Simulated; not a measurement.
# Bi2Te2Se: normal modes

Aim: for Bi2Te2Se, relax the cell and compute the harmonic modes.

Computed with an electronic-structure code (DFT PBE, scalar-relativistic, plane waves, PAW, unless a step's input says otherwise).

**What was measured.**

“Low carrier concentration crystals of the topological insulator Bi2Te2Se”, 2011, arxiv:1112.1648 reports, for a powder of Bi2Te2Se at 300 K: lattice constant a 4.3067 ± 0.0001 Å; lattice constant c 30.0509 ± 0.0013 Å.

The results are compared with them further down.

## 1. Starting point

It takes space group R-3m (No. 166, trigonal). Conventional cell: a = 4.322 Å, b = 4.322 Å, c = 31.757 Å, α = 90.00°, β = 90.00°, γ = 120.00°. Bi (site symmetry 3m) is surrounded by 3 Te at 3.05 Å and 3 Se at 3.11 Å. Te (site symmetry 3m) has 3 Bi at 3.05 Å as nearest neighbours. Se (site symmetry -3m) has 6 Bi at 3.11 Å as nearest neighbours.

As a file:

```xyz
5
Lattice="2.1610 1.2476 10.5856 -2.1610 1.2476 10.5856 0.0000 -2.4953 10.5856" Properties=species:S:1:pos:R:3 pbc="T T T"
Bi    0.0000    0.0000   19.3169
Bi    0.0000    0.0000   12.4398
Te    0.0000    0.0000    6.9736
Te    0.0000    0.0000   24.7831
Se    0.0000    0.0000    0.0000
```

The structure comes from the Materials Project (structure only).

## 2. A first look at the start

Contents of input.yaml:

```yaml
crystal:
  lattice:
    - [2.1609687617, 1.2476358963, 10.5855712543]
    - [-2.1609687617, 1.2476358963, 10.5855712543]
    - [0.0, -2.4952717926, 10.5855712543]
  atoms:
    - { symbol: Bi, position: [0.60827876, 0.60827876, 0.60827876] }
    - { symbol: Bi, position: [0.39172124, 0.39172124, 0.39172124] }
    - { symbol: Te, position: [0.21959513, 0.21959513, 0.21959513] }
    - { symbol: Te, position: [0.78040487, 0.78040487, 0.78040487] }
    - { symbol: Se, position: [0.0, 0.0, 0.0] }
basis:
  ecutwfc: 420
kpoints:
  mp_grid: { grid: [6, 6, 6] }
hamiltonian:
  xc: pbe
scf:
  occupations: { method: gaussian, width: 0.1 }
output:
  forces: true
  stress: true
  eigenvalues: true
```

The run is started by

```sh
$ dft run input.yaml --threads 2 --pin off --max-ram 5120MiB --backend cpu --events-out ev --progress --plain --runs-dir out
```

Standard output, cut to the lines that bear on the results:

```text
Warning: RAYON_NUM_THREADS=2 ignored (pool sized by the plan → 2); use --threads N
[...]
Pseudopotentials: kind: paw
Pseudopotential: Bi, paw, valence charge 15, recommended cutoff 420 eV (normal), Bi.paw
Pseudopotential: Te, paw, valence charge 16, recommended cutoff 420 eV (normal), Te.paw
Pseudopotential: Se, paw, valence charge 16, recommended cutoff 420 eV (normal), Se.paw
Functional definition: PBE
[...]
Crystal: 5 atoms, lattice volume = 171.239 Å³
Basis set: ecut = 420 eV, 3335 PW (Γ), FFT grids on a1−a3, a2−a3, a3, exchange–correlation on 60×60×150 points (8 copies of the dense FFT grid, shifted against one another)
Bands: 47, of which v1, the nominal top of the filled ones, is band 39 counted from 1 (38 counted from 0)
[...]
SCF converged after 7 iterations
Free energy (F): -44223.618349 eV
[...]
E sigma→0 (E₀):  -44223.618348 eV
Entropy (-TS):   -0.000002 eV (-0.000 meV/atom)
Fermi energy:    8.211821 eV
[...]
--- Forces (eV/Å), atoms counted from 1 ---
  atom   1  Bi     0.00000000    -0.00000000     0.05713701
  atom   2  Bi     0.00000000     0.00000000    -0.05713701
  atom   3  Te     0.00000000    -0.00000000    -0.14065267
  atom   4  Te     0.00000000     0.00000000     0.14065267
  atom   5  Se    -0.00000000    -0.00000000    -0.00000000
[...]
--- Stress (GPa, compression-positive) ---
        0.883011       0.000000       0.000000
        0.000000       0.883011       0.000000
        0.000000      -0.000000       0.821661
  P = ⅓ Tr σ = 0.8626 GPa (8.626 kbar)
--- Band table (eV; the first three rows and the last of 32) ---
[...]
```

Run time: 6.7 s. Hardware: 2 threads of Arm Neoverse V2, shared host; peak memory 0.62 GiB.

The probe gives pressure 0.9 GPa, largest force 0.14 eV/Å, gap on this mesh 0.48 eV. The gap decides the next run's mesh: 9×9×9 points and a smearing of 0.02 eV.

(Part 1 of 4 ends here.)
